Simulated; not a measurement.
# MgZrC: a trial structure relaxed, part 2 of 3

The task: take a trial cell of MgZrC to zero force and stress.

DFT PBE, scalar-relativistic, plane waves, PAW. Earlier steps stand in the parts before.

## Step 3: Coarse relaxation

Contents of input.yaml:

```yaml
crystal:
  lattice:
    - [4.08127409, 0.0, 0.0]
    - [-2.04063705, 3.53448704, 0.0]
    - [0.0, 0.0, 3.25376228]
  atoms:
    - { symbol: Mg, position: [0.66666667, 0.33333333, 0.5] }
    - { symbol: Zr, position: [0.0, 0.0, 0.0] }
    - { symbol: C, position: [0.33333333, 0.66666667, 0.5] }
basis:
  ecutwfc: 420
kpoints:
  mp_grid: { grid: [6, 6, 6] }
hamiltonian:
  xc: pbe
scf:
  occupations: { method: gaussian, width: 0.1 }
  lower_state_search: "off"
output:
  forces: true
  stress: true
  eigenvalues: true
relax:
  adjacent_minimum: "off"
  f_tol: 0.04
  max_steps: 70
  cell: { stress_tol: 0.4 }
```

The run is started by

```
> dft run input.yaml --threads 1 --pin off --max-ram 2560MiB --backend cpu --events-out ev --progress --plain --runs-dir out
```

Standard output:

```text
Warning: RAYON_NUM_THREADS=1 ignored (pool sized by the plan → 1); use --threads N
Engine: dft, aarch64-unknown-linux-gnu
[... 5 set-up lines as earlier in the session ...]
  parameter kappa = 0.804
  parameter beta = 0.06672455060314922
  exchange = pbe_x(kappa = kappa, mu = beta*pi^2/3)
  correlation = pbe_c(beta = beta)
Crystal: 3 atoms, lattice volume = 46.936 Å³
Basis set: ecut = 420 eV, 911 PW (Γ), exchange–correlation on 60×60×48 points (8 copies of the dense FFT grid, shifted against one another)
Bands: 17, of which v1, the nominal top of the filled ones, is band 13 counted from 1 (12 counted from 0)
[... 1 set-up line as earlier in the session ...]
Space group: P-6m2 (ITA 187), of the structure as read, at distance tolerance 3.6e-5 Å
k-points: 28 of 216 (time reversal used)
Non-local potential: Mg, projectors of the file, l = 0: 3, l = 1: 2, l = 2: 1
Non-local potential: Zr, projectors of the file, l = 0: 3, l = 1: 2, l = 2: 2, l = 3: 2
Non-local potential: C, projectors of the file, l = 0: 2, l = 1: 2, l = 2: 1
PAW form: soft (Blöchl's): semilocal exchange-correlation on the pseudo side does not see the compensation charge
PAW one-centre angular grid: Mg, 110 points (default); XC on 64 Gauss nodes
PAW one-centre angular grid: Zr, 590 points (default); XC on 64 Gauss nodes
PAW one-centre angular grid: C, 110 points (default); XC on 64 Gauss nodes
Initial density: superposition of atomic densities (neutral atoms: chi_scale 0, normalization atom), corrected by the library's trained network
Initial wavefunctions: pseudopotential atomic-orbital guess
Functional: x = pbe(κ = 0.804, μ = 0.2195149727645171), c = pbe(β = 0.06672455060314922)
SCF iter   1: F=—  HF=-6356.598494 eV  |F-HF|=—  |Δ(HF+E_count)|=         —  Δρ=5.43e-3  dr2=1.89e-2  ethr=1.77e-3  ⟨swp⟩=5.0  Hψ=2006  notcnv=0
preconditioner: auto → none  [insulator: Δε(μ)=0.253 eV  Ē_g=5.892 eV  σ=0.100 eV  W_gap=0.81  n_scr=8 (ndim 8)  ℏωp=17.1 eV  f_vac=0.000  D(μ)=0.61/eV (n_scr^D=0)  ε∞_Penn≈9.5]
SCF iter   2: F=—  HF=-6356.595198 eV  |F-HF|=—  |Δ(HF+E_count)|=   3.30e-3  Δρ=1.87e-3  dr2=6.50e-4  ethr=7.29e-5  ⟨swp⟩=2.1  Hψ=907  notcnv=0
SCF iter   3: F=—  HF=-6356.595727 eV  |F-HF|=—  |Δ(HF+E_count)|=   5.28e-4  Δρ=7.30e-4  dr2=8.30e-5  ethr=2.50e-6  ⟨swp⟩=2.2  Hψ=612  notcnv=0
SCF iter   4: F=—  HF=-6356.595837 eV  |F-HF|=—  |Δ(HF+E_count)|=   1.10e-4  Δρ=3.51e-5  dr2=2.93e-7  ethr=3.19e-7  ⟨swp⟩=2.0  Hψ=620  notcnv=0
iter 5 did not close the SCF: its close was put off for the readings that it lacked (scf_convergence_deferred on its scf_iter line)
SCF iter   5: F=-6356.595837 eV  HF=-6356.595837 eV  |F-HF|=1.12e-8  |Δ(HF+E_count)|=   1.29e-7  Δρ=8.70e-6  dr2=3.09e-8  ethr=1.13e-9  ⟨swp⟩=2.0  Hψ=845  notcnv=0
SCF iter   6: F=-6356.595837 eV  HF=-6356.595837 eV  |F-HF|=9.41e-10  |Δ(HF+E_count)|=  5.77e-10  Δρ=2.25e-6  dr2=2.10e-9  ethr=1.19e-10  ⟨swp⟩=2.6  Hψ=1649  notcnv=0
SCF 1 converged in 6 iterations: F = -6356.595837 eV  dr2 = 2.10e-9
relax step   1: F+E_penalty+E_count = -6356.59583694 eV  Δ(F+E_penalty+E_count) = +0.000e0 eV  max|allowed force component| = 2.529e-16 eV/Å  Δτ_max = 0.0000 Å  P = -11.303 GPa  Ω = 46.936 Å³  (6 SCF iters, dr2 threshold 1.00e-7 eV, accepted)
Crystal: 3 atoms, lattice volume = 44.131 Å³
Basis set: ecut = 420 eV, 851 PW (Γ), exchange–correlation on 60×60×48 points (8 copies of the dense FFT grid, shifted against one another)
Initial density: handed on by an earlier stage of this run
Initial wavefunctions: those handed on with the density
iter 1 solved again at ethr=8.33e-4 eV; its pass at ethr=3.10e-3 eV (dr2=2.17e-1 eV) is discarded
SCF iter   1: F=—  HF=-6357.301910 eV  |F-HF|=—  |Δ(HF+E_count)|=         —  Δρ=1.60e-2  dr2=2.17e-1  ethr=8.33e-4  ⟨swp⟩=1.0  Hψ=2736  notcnv=0
preconditioner: auto → none  [insulator: Δε(μ)=0.184 eV  Ē_g=6.406 eV  σ=0.100 eV  W_gap=0.54  n_scr=8 (ndim 8)  ℏωp=17.7 eV  f_vac=0.000  D(μ)=0.26/eV (n_scr^D=0)  ε∞_Penn≈8.6]
SCF iter   2: F=—  HF=-6357.261665 eV  |F-HF|=—  |Δ(HF+E_count)|=   4.02e-2  Δρ=2.74e-3  dr2=5.45e-3  ethr=8.33e-4  ⟨swp⟩=2.0  Hψ=683  notcnv=0
SCF iter   3: F=—  HF=-6357.260574 eV  |F-HF|=—  |Δ(HF+E_count)|=   1.09e-3  Δρ=7.68e-4  dr2=1.57e-4  ethr=2.10e-5  ⟨swp⟩=2.0  Hψ=696  notcnv=0
SCF iter   4: F=—  HF=-6357.260592 eV  |F-HF|=—  |Δ(HF+E_count)|=   1.83e-5  Δρ=1.62e-4  dr2=6.22e-6  ethr=6.04e-7  ⟨swp⟩=2.2  Hψ=660  notcnv=0
iter 5 did not close the SCF: its close was put off for the readings that it lacked (scf_convergence_deferred on its scf_iter line)
SCF iter   5: F=-6357.260595 eV  HF=-6357.260595 eV  |F-HF|=7.81e-8  |Δ(HF+E_count)|=   2.58e-6  Δρ=3.07e-5  dr2=2.38e-7  ethr=2.39e-8  ⟨swp⟩=2.2  Hψ=698  notcnv=0
SCF iter   6: F=-6357.260595 eV  HF=-6357.260595 eV  |F-HF|=5.87e-9  |Δ(HF+E_count)|=   1.34e-7  Δρ=5.85e-6  dr2=5.38e-9  ethr=9.15e-10  ⟨swp⟩=2.9  Hψ=1778  notcnv=0
the search or the solves at the SCF's close seem to have found levels that the self-consistency loop had missed (the run counts 1). By its estimate they hold under 1e-12 electrons; where the run keeps them, the occupations were computed again with them
SCF 2 converged in 6 iterations: F = -6357.260595 eV  dr2 = 5.38e-9
relax step   2: F+E_penalty+E_count = -6357.26059504 eV  Δ(F+E_penalty+E_count) = -6.648e-1 eV  max|allowed force component| = 1.542e-16 eV/Å  Δτ_max = 0.0000 Å  P = -7.060 GPa  Ω = 44.131 Å³  energy of the carried Pulay correction = +1.928e-3 eV  (6 SCF iters, dr2 threshold 3.00e-7 eV, accepted)
Crystal: 3 atoms, lattice volume = 41.262 Å³
Basis set: ecut = 420 eV, 827 PW (Γ), exchange–correlation on 60×60×48 points (8 copies of the dense FFT grid, shifted against one another)
iter 1 solved again at ethr=6.76e-4 eV; its pass at ethr=3.10e-3 eV (dr2=1.76e-1 eV) is discarded
SCF iter   1: F=—  HF=-6357.627165 eV  |F-HF|=—  |Δ(HF+E_count)|=         —  Δρ=1.62e-2  dr2=1.77e-1  ethr=6.76e-4  ⟨swp⟩=1.0  Hψ=2765  notcnv=0
preconditioner: auto → none  [metal: Δε(μ)=0.191 eV  Ē_g=6.831 eV  σ=0.100 eV  W_gap=0.50  n_scr=8 (ndim 8)  ℏωp=18.3 eV  f_vac=0.000  D(μ)=0.33/eV (n_scr^D=0)]
SCF iter   2: F=—  HF=-6357.591618 eV  |F-HF|=—  |Δ(HF+E_count)|=   3.55e-2  Δρ=3.54e-3  dr2=7.55e-3  ethr=6.76e-4  ⟨swp⟩=2.0  Hψ=721  notcnv=0
SCF iter   3: F=—  HF=-6357.589801 eV  |F-HF|=—  |Δ(HF+E_count)|=   1.82e-3  Δρ=7.71e-4  dr2=1.33e-4  ethr=2.90e-5  ⟨swp⟩=2.0  Hψ=684  notcnv=0
SCF iter   4: F=—  HF=-6357.589825 eV  |F-HF|=—  |Δ(HF+E_count)|=   2.32e-5  Δρ=1.72e-4  dr2=5.42e-6  ethr=5.13e-7  ⟨swp⟩=2.1  Hψ=624  notcnv=0
iter 5 did not close the SCF: its close was put off for the readings that it lacked (scf_convergence_deferred on its scf_iter line)
SCF iter   5: F=-6357.589827 eV  HF=-6357.589827 eV  |F-HF|=1.29e-7  |Δ(HF+E_count)|=   1.98e-6  Δρ=2.88e-5  dr2=1.30e-7  ethr=2.08e-8  ⟨swp⟩=2.0  Hψ=842  notcnv=0
SCF iter   6: F=-6357.589827 eV  HF=-6357.589827 eV  |F-HF|=5.64e-9  |Δ(HF+E_count)|=   1.46e-7  Δρ=5.58e-6  dr2=4.18e-9  ethr=4.98e-10  ⟨swp⟩=3.0  Hψ=1763  notcnv=0
SCF 3 converged in 6 iterations: F = -6357.589827 eV  dr2 = 4.18e-9
relax step   3: F+E_penalty+E_count = -6357.58982675 eV  Δ(F+E_penalty+E_count) = -3.292e-1 eV  max|allowed force component| = 2.467e-16 eV/Å  Δτ_max = 0.0000 Å  P = +1.064 GPa  Ω = 41.262 Å³  energy of the carried Pulay correction = +4.040e-3 eV  (6 SCF iters, dr2 threshold 3.00e-7 eV, accepted)
Crystal: 3 atoms, lattice volume = 42.555 Å³
Basis set: ecut = 420 eV, 865 PW (Γ), exchange–correlation on 60×60×48 points (8 copies of the dense FFT grid, shifted against one another)
iter 1 solved again at ethr=3.69e-5 eV; its pass at ethr=3.10e-3 eV (dr2=9.59e-3 eV) is discarded
SCF iter   1: F=—  HF=-6357.623211 eV  |F-HF|=—  |Δ(HF+E_count)|=         —  Δρ=4.02e-3  dr2=9.77e-3  ethr=3.69e-5  ⟨swp⟩=2.0  Hψ=2855  notcnv=0
preconditioner: auto → none  [metal: Δε(μ)=0.059 eV  Ē_g=6.565 eV  σ=0.100 eV  W_gap=0.31  n_scr=8 (ndim 8)  ℏωp=18.0 eV  f_vac=0.000  D(μ)=0.40/eV (n_scr^D=0)]
SCF iter   2: F=—  HF=-6357.620751 eV  |F-HF|=—  |Δ(HF+E_count)|=   2.46e-3  Δρ=1.29e-3  dr2=6.08e-4  ethr=3.69e-5  ⟨swp⟩=2.0  Hψ=567  notcnv=0
SCF iter   3: F=—  HF=-6357.620637 eV  |F-HF|=—  |Δ(HF+E_count)|=   1.14e-4  Δρ=3.04e-4  dr2=1.18e-5  ethr=2.34e-6  ⟨swp⟩=2.0  Hψ=591  notcnv=0
SCF iter   4: F=—  HF=-6357.620690 eV  |F-HF|=—  |Δ(HF+E_count)|=   5.28e-5  Δρ=4.46e-5  dr2=2.54e-7  ethr=4.56e-8  ⟨swp⟩=2.1  Hψ=650  notcnv=0
iter 5 did not close the SCF: its close was put off for the readings that it lacked (scf_convergence_deferred on its scf_iter line)
SCF iter   5: F=-6357.620690 eV  HF=-6357.620690 eV  |F-HF|=1.38e-8  |Δ(HF+E_count)|=   1.95e-7  Δρ=9.90e-6  dr2=2.33e-8  ethr=9.78e-10  ⟨swp⟩=2.0  Hψ=843  notcnv=0
SCF iter   6: F=-6357.620690 eV  HF=-6357.620690 eV  |F-HF|=2.78e-10  |Δ(HF+E_count)|=   2.83e-9  Δρ=1.93e-6  dr2=6.53e-10  ethr=8.94e-11  ⟨swp⟩=2.0  Hψ=1538  notcnv=0
SCF 4 converged in 6 iterations: F = -6357.620690 eV  dr2 = 6.53e-10
relax step   4: F+E_penalty+E_count = -6357.62069005 eV  Δ(F+E_penalty+E_count) = -3.086e-2 eV  max|allowed force component| = 1.727e-16 eV/Å  Δτ_max = 0.0000 Å  P = -1.995 GPa  Ω = 42.555 Å³  energy of the carried Pulay correction = +2.952e-3 eV  (6 SCF iters, dr2 threshold 3.00e-7 eV, accepted)
Crystal: 3 atoms, lattice volume = 41.741 Å³
Basis set: ecut = 420 eV, 805 PW (Γ), exchange–correlation on 60×60×48 points (8 copies of the dense FFT grid, shifted against one another)
iter 1 solved again at ethr=1.08e-5 eV; its pass at ethr=3.10e-3 eV (dr2=2.82e-3 eV) is discarded
SCF iter   1: F=—  HF=-6357.625908 eV  |F-HF|=—  |Δ(HF+E_count)|=         —  Δρ=2.00e-3  dr2=2.69e-3  ethr=1.08e-5  ⟨swp⟩=1.3  Hψ=2440  notcnv=0
preconditioner: auto → none  [metal: Δε(μ)=0.052 eV  Ē_g=6.655 eV  σ=0.100 eV  W_gap=0.27  n_scr=8 (ndim 8)  ℏωp=18.2 eV  f_vac=0.000  D(μ)=0.41/eV (n_scr^D=0)]
SCF iter   2: F=—  HF=-6357.625371 eV  |F-HF|=—  |Δ(HF+E_count)|=   5.38e-4  Δρ=4.60e-4  dr2=1.44e-4  ethr=1.03e-5  ⟨swp⟩=2.0  Hψ=569  notcnv=0
SCF iter   3: F=—  HF=-6357.625373 eV  |F-HF|=—  |Δ(HF+E_count)|=   2.65e-6  Δρ=8.65e-5  dr2=2.24e-6  ethr=5.54e-7  ⟨swp⟩=2.0  Hψ=667  notcnv=0
iter 4 did not close the SCF: its close was put off for the readings that it lacked (scf_convergence_deferred on its scf_iter line)
SCF iter   4: F=-6357.625373 eV  HF=-6357.625373 eV  |F-HF|=2.51e-9  |Δ(HF+E_count)|=   6.22e-7  Δρ=1.99e-5  dr2=9.13e-8  ethr=8.63e-9  ⟨swp⟩=2.4  Hψ=814  notcnv=0
iter 5 did not close the SCF: its close was put off for the readings that it lacked (scf_convergence_deferred on its scf_iter line)
SCF iter   5: F=-6357.625373 eV  HF=-6357.625373 eV  |F-HF|=7.97e-10  |Δ(HF+E_count)|=   1.64e-8  Δρ=2.27e-6  dr2=9.91e-10  ethr=3.51e-10  ⟨swp⟩=2.0  Hψ=843  notcnv=0
SCF iter   6: F=-6357.625373 eV  HF=-6357.625373 eV  |F-HF|=1.00e-10  |Δ(HF+E_count)|=  9.17e-10  Δρ=6.46e-7  dr2=6.28e-11  ethr=3.81e-12  ⟨swp⟩=1.3  Hψ=1385  notcnv=0
SCF 5 converged in 6 iterations: F = -6357.625373 eV  dr2 = 6.28e-11
relax step   5: F+E_penalty+E_count = -6357.62537272 eV  Δ(F+E_penalty+E_count) = -4.683e-3 eV  max|allowed force component| = 9.869e-17 eV/Å  Δτ_max = 0.0000 Å  P = +0.476 GPa  Ω = 41.741 Å³  energy of the carried Pulay correction = +3.592e-3 eV  (6 SCF iters, dr2 threshold 3.00e-7 eV, accepted)
Crystal: 3 atoms, lattice volume = 41.866 Å³
iter 1 solved again at ethr=1.31e-6 eV; its pass at ethr=3.10e-3 eV (dr2=3.42e-4 eV) is discarded
SCF iter   1: F=—  HF=-6357.625692 eV  |F-HF|=—  |Δ(HF+E_count)|=         —  Δρ=7.00e-4  dr2=3.41e-4  ethr=1.31e-6  ⟨swp⟩=2.0  Hψ=2553  notcnv=0
preconditioner: auto → none  [metal: Δε(μ)=0.009 eV  Ē_g=6.624 eV  σ=0.100 eV  W_gap=0.05  n_scr=8 (ndim 8)  ℏωp=18.1 eV  f_vac=0.000  D(μ)=0.43/eV (n_scr^D=0)]
SCF iter   2: F=—  HF=-6357.625628 eV  |F-HF|=—  |Δ(HF+E_count)|=   6.50e-5  Δρ=1.61e-4  dr2=1.77e-5  ethr=1.31e-6  ⟨swp⟩=2.0  Hψ=564  notcnv=0
SCF iter   3: F=—  HF=-6357.625669 eV  |F-HF|=—  |Δ(HF+E_count)|=   4.10e-5  Δρ=3.22e-5  dr2=2.75e-7  ethr=6.81e-8  ⟨swp⟩=2.0  Hψ=666  notcnv=0
iter 4 did not close the SCF: its close was put off for the readings that it lacked (scf_convergence_deferred on its scf_iter line)
SCF iter   4: F=-6357.625669 eV  HF=-6357.625669 eV  |F-HF|=4.51e-9  |Δ(HF+E_count)|=   3.32e-8  Δρ=7.78e-6  dr2=9.28e-9  ethr=1.06e-9  ⟨swp⟩=2.1  Hψ=647  notcnv=0
iter 5 did not close the SCF: its close was put off for the readings that it lacked (scf_convergence_deferred on its scf_iter line)
SCF iter   5: F=-6357.625669 eV  HF=-6357.625669 eV  |F-HF|=4.91e-11  |Δ(HF+E_count)|=   5.91e-9  Δρ=9.32e-7  dr2=1.95e-10  ethr=3.57e-11  ⟨swp⟩=2.0  Hψ=841  notcnv=0
SCF iter   6: F=-6357.625669 eV  HF=-6357.625669 eV  |F-HF|=1.46e-11  |Δ(HF+E_count)|=  1.00e-10  Δρ=2.54e-7  dr2=7.99e-12  ethr=1.00e-12  ⟨swp⟩=1.1  Hψ=1372  notcnv=0
SCF 6 converged in 6 iterations: F = -6357.625669 eV  dr2 = 7.99e-12
relax step   6: F+E_penalty+E_count = -6357.62566856 eV  Δ(F+E_penalty+E_count) = -2.958e-4 eV  max|allowed force component| = 1.049e-16 eV/Å  Δτ_max = 0.0000 Å  P = +0.002 GPa  Ω = 41.866 Å³  energy of the carried Pulay correction = +3.498e-3 eV  (6 SCF iters, dr2 threshold 3.00e-7 eV, accepted)
Basis set: ecut = 420 eV, 805 PW (Γ), exchange–correlation on 50×50×50 points (8 copies of the dense FFT grid, shifted against one another)
Initial wavefunctions: pseudopotential atomic-orbital guess (no wavefunctions were taken with the density)
iter 1 solved again at ethr=9.22e-8 eV; its pass at ethr=3.10e-3 eV (dr2=2.40e-5 eV) is discarded
SCF iter   1: F=—  HF=-6357.628469 eV  |F-HF|=—  |Δ(HF+E_count)|=         —  Δρ=3.86e-4  dr2=7.62e-6  ethr=9.22e-8  ⟨swp⟩=3.1  Hψ=3430  notcnv=0
preconditioner: auto → none  [metal: Δε(μ)=0.009 eV  Ē_g=6.630 eV  σ=0.100 eV  W_gap=0.05  n_scr=8 (ndim 8)  ℏωp=18.1 eV  f_vac=0.000  D(μ)=0.43/eV (n_scr^D=0)]
SCF iter   2: F=—  HF=-6357.628497 eV  |F-HF|=—  |Δ(HF+E_count)|=   2.81e-5  Δρ=1.95e-4  dr2=1.58e-6  ethr=2.93e-8  ⟨swp⟩=2.0  Hψ=594  notcnv=0
SCF iter   3: F=—  HF=-6357.628510 eV  |F-HF|=—  |Δ(HF+E_count)|=   1.35e-5  Δρ=1.96e-5  dr2=3.30e-8  ethr=6.09e-9  ⟨swp⟩=2.0  Hψ=618  notcnv=0
iter 4 did not close the SCF: its close was put off for the readings that it lacked (scf_convergence_deferred on its scf_iter line)
SCF iter   4: F=-6357.628510 eV  HF=-6357.628510 eV  |F-HF|=7.13e-10  |Δ(HF+E_count)|=   1.62e-7  Δρ=2.19e-6  dr2=7.08e-10  ethr=1.27e-10  ⟨swp⟩=2.0  Hψ=703  notcnv=0
iter 5 did not close the SCF: its close was put off for the readings that it lacked (scf_convergence_deferred on its scf_iter line)
SCF iter   5: F=-6357.628510 eV  HF=-6357.628510 eV  |F-HF|=6.91e-11  |Δ(HF+E_count)|=  8.84e-10  Δρ=6.31e-7  dr2=3.80e-11  ethr=2.72e-12  ⟨swp⟩=2.0  Hψ=728  notcnv=0
SCF iter   6: F=-6357.628510 eV  HF=-6357.628510 eV  |F-HF|=3.64e-12  |Δ(HF+E_count)|=  7.46e-11  Δρ=1.05e-7  dr2=8.74e-13  ethr=1.00e-12  ⟨swp⟩=2.0  Hψ=1395  notcnv=0
SCF 7 converged in 6 iterations: F = -6357.628510 eV  dr2 = 8.74e-13
relax step   7: F+E_penalty+E_count = -6357.62851032 eV  Δ(F+E_penalty+E_count) = -2.842e-3 eV  max|allowed force component| = 1.049e-16 eV/Å  Δτ_max = 0.0000 Å  P = +0.056 GPa  Ω = 41.866 Å³  stress off target by 2.91e-1 GPa  SCF on the basis re-selected at this cell (its energy is not comparable with the rows above)  (6 SCF iters)
basis re-selected at this cell: Δ(F+E_penalty+E_count) = -2.842e-3 eV, ΔP = +0.054 GPa vs the last step (what re-selecting the basis moved, of the pressure what is left beyond the Pulay correction that the steps carried, after the strain that the cell walked since its last selection, with what the two solves' SCF thresholds leave and, on support functions, any second-order correction that the steps lacked; it is no measure of the basis error at this ecutwfc). The dense FFT grid was sized anew with the basis: this SCF ran on 25×25×25 points, the steps before it on 30×30×24, so part of this shift can come from that change (see relax.cell in the input reference). This SCF's stress stands 2.91e-1 GPa from its target on what of the cell is left free (relax.cell.stress_tol is 4.00e-1 GPa) and its largest allowed force component is 1.05e-16 eV/Å (relax.f_tol is 4.00e-2 eV/Å): within both
SCF converged after 6 iterations
Free energy (F): -6357.628510 eV
Harris-Foulkes:  -6357.628510 eV  (|F-HF|=3.64e-12)
Internal energy: -6357.626355 eV  (E = F + TS)
E sigma→0 (E₀):  -6357.627433 eV
Entropy (-TS):   -0.002155 eV (-0.718 meV/atom)
Fermi energy:    13.275147 eV
--- Per-component energies (eV) ---
  E_band       = -366.888861
  E_kinetic    = 494.643840
  E_local      = -2091.678159  (includes V_loc(G=0)·N_el)
  E_nonlocal   = 201.219680
  E_hartree    = 713.491519
  E_xc         = -239.435594
  E_vxc        = -288.964567  (∫ρ·V_xc dr)
  E_paw        = -3342.521139  (= ΣΔE_a)
  E_vpaw       = -109.092711  (= ΣTr[D̂ρ^β])
  E_aug_tail   = 0.000024  (compensation charges beyond the density's cutoff)
  E_ewald      = -2093.346527
  E_smearing   = -0.002155  (= −TS)
  E_closure    = 0.000000  (closes the sum)
  Σ components = -6357.628510   (vs F -6357.628510, Δ=0.00e0)
--- Forces (eV/Å), atoms counted from 1 ---
  atom   1  Mg    -0.00000000     0.00000000     0.00000000
  atom   2  Zr     0.00000000    -0.00000000     0.00000000
  atom   3  C      0.00000000    -0.00000000     0.00000000
  max |Σ_I F_I| component: 1.48e-16 eV/Å
--- Stress (GPa, compression-positive) ---
       -0.061607       0.000000       0.000000
       -0.000000      -0.061607       0.000000
        0.000000       0.000000       0.291025
  P = ⅓ Tr σ = 0.0559 GPa (0.559 kbar)
--- Band table (eV; the first three rows and the last of 28) ---
  k-point 0: bands = ["-61.6584", "-36.3952", "-28.4336", "-28.4114", "-28.4114", "-14.4757", "-14.2767", "-14.2767", "1.3394", "10.5859", "10.5859", "10.8351", "11.8995", "13.6268", "14.9784", "14.9784", "15.1302"]
  k-point 1: bands = ["-61.6583", "-36.3929", "-28.4338", "-28.4112", "-28.4112", "-14.5268", "-14.2730", "-14.2730", "1.5850", "9.6737", "10.6978", "10.6978", "12.6725", "13.9659", "13.9659", "14.3942", "15.6151"]
  k-point 2: bands = ["-61.6582", "-36.3882", "-28.4341", "-28.4108", "-28.4108", "-14.6271", "-14.2654", "-14.2654", "2.1534", "8.1865", "10.9094", "10.9094", "13.3155", "13.3155", "14.0036", "15.0793", "15.0793"]
  k-point 27: bands = ["-61.6578", "-36.3641", "-28.4378", "-28.4181", "-28.4177", "-14.6132", "-14.4144", "-14.4098", "3.0075", "8.0011", "9.8007", "9.8667", "11.8699", "15.0564", "15.8407", "16.7891", "17.0021"]
--- Relaxed structure (6 steps of the walk, 6 accepted, 1 SCFs on fresh bases) ---
  F+E_penalty+E_count = -6357.62851032 eV   max|allowed force component| = 1.049e-16 eV/Å   (the final SCF, on the basis selected at the relaxed cell)
  cell:  # Å, volume = 41.8662 Å³
    - [3.650403416803366, 2.5819894658581177e-9, 0.0]
    - [-1.8252017106377516, 3.161342091722235, 0.0]
    - [0.0, 0.0, 3.6278653720455125]
  atoms:
    - { symbol: Mg, position: [0.6666666666666665, 0.3333333333333333, 0.49999999999999994] }
    - { symbol: Zr, position: [-3.3027864177947276e-33, -4.298534072183819e-33, 0.0] }
    - { symbol: C, position: [0.33333333333333326, 0.6666666666666665, 0.49999999999999994] }
```

Run time: 17 s. Hardware: 1 thread of Arm Neoverse V1, shared host; peak memory 0.33 GiB.

Step by step:

```csv
step,energy from step 1 (eV/cell),largest force component (eV/Å),pressure (GPa),volume (Å³)
1,0.0000,0.0000,-11.30,46.94
2,-0.6648,0.0000,-7.06,44.13
3,-0.9940,0.0000,1.06,41.26
4,-1.0249,0.0000,-1.99,42.55
5,-1.0295,0.0000,0.48,41.74
6,-1.0298,0.0000,0.00,41.87
7,-1.0327,0.0000,0.06,41.87
```

Step 1 is the start. Step 7 repeats the geometry before it on a plane-wave basis chosen anew for that cell, so its energy need not be comparable with the rows above.

|  | before | after | change |
| --- | --- | --- | --- |
| a (Å) | 4.081 | 3.650 | -10.6 % |
| b (Å) | 4.081 | 3.650 | -10.6 % |
| c (Å) | 3.254 | 3.628 | +11.5 % |
| volume (Å³/atom) | 15.65 | 13.96 | -10.8 % |
| shortest distance (Å) | 2.356 | 2.108 | -10.6 % |
| space group (0.01 Å) | P-6m2 | P-6m2 | same |

Forces and stress were held to the start's 12 operations: a distortion of lower symmetry was not tested.

## Step 4: Spin check on a coarse mesh

Contents of input.yaml:

```yaml
crystal:
  lattice:
    - [3.6504034168, 0.0, 0.0]
    - [-1.8252017084, 3.161342093, 0.0]
    - [0.0, 0.0, 3.627865372]
  atoms:
    - { symbol: Mg, position: [0.6666666667, 0.3333333333, 0.5] }
    - { symbol: Zr, position: [0.0, 0.0, 0.0], spin: 1.0 }
    - { symbol: C, position: [0.3333333333, 0.6666666667, 0.5] }
basis:
  ecutwfc: 420
kpoints:
  mp_grid: { grid: [6, 6, 6] }
hamiltonian:
  xc: pbe
scf:
  occupations: { method: gaussian, width: 0.1 }
  lower_state_search: "off"
output:
  forces: true
  stress: true
  eigenvalues: true
  populations: true
magnetization:
  spin_polarized: true
```

The run is started by

```
> dft run input.yaml --threads 1 --pin off --max-ram 2560MiB --backend cpu --events-out ev --progress --plain --runs-dir out
```

Standard output, shortened:

```text
[...]
SCF converged after 15 iterations
Magnetization: -0.0000 μB (13.0000 up, 13.0000 down)
Absolute magnetization: 0.0000 μB (∫|ρ↑−ρ↓|, with the PAW one-centre terms)
Spin contamination: 0.0000 ħ² per cell (⟨S²⟩ above its minimum at these occupations)
Per-site moments (μB) at R_I (Å): [(3.990618770592176e-8, 0.8693690755764182), (-9.568916708877233e-7, 1.147029429100814), (2.724293610233566e-7, 0.8693690755764182)]
[...]
--- Band table (eV; the first three rows and the last of 56) ---
  k-point 0 ↑: bands = ["-61.6584", "-36.3952", "-28.4336", "-28.4114", "-28.4114", "-14.4757", "-14.2767", "-14.2767", "1.3394", "10.5859", "10.5859", "10.8351", "11.8995", "13.6268", "14.9784", "14.9784", "15.1302", "15.1302"]
[...]
--- Löwdin populations: 3 sites ---
  site symbol       q [e]    m [muB]
     0     Mg      8.5902     0.0000
     1     Zr     11.8582    -0.0000
     2      C      5.3028     0.0000
  spilling = 0.009567 (of n_electrons = 26.000000)
```

It took 8.3 s on 1 thread of Arm Neoverse V1, shared host; peak memory 0.32 GiB.

Site by site:

```
atom  Löwdin electrons
 Mg1              8.59
 Zr2             11.86
  C3              5.30
```

The Löwdin counts miss 0.25 of the 26 electrons, which the atomic orbitals do not span, so they are no charges.

The same cell is solved with trial moments on Zr. The largest site moment that stays is 0.00 μB and the cell's total 0.00 μB. The workflow keeps spin only above 0.25 μB on a site, so the next run goes without spin.

[end of part 2 of 3]
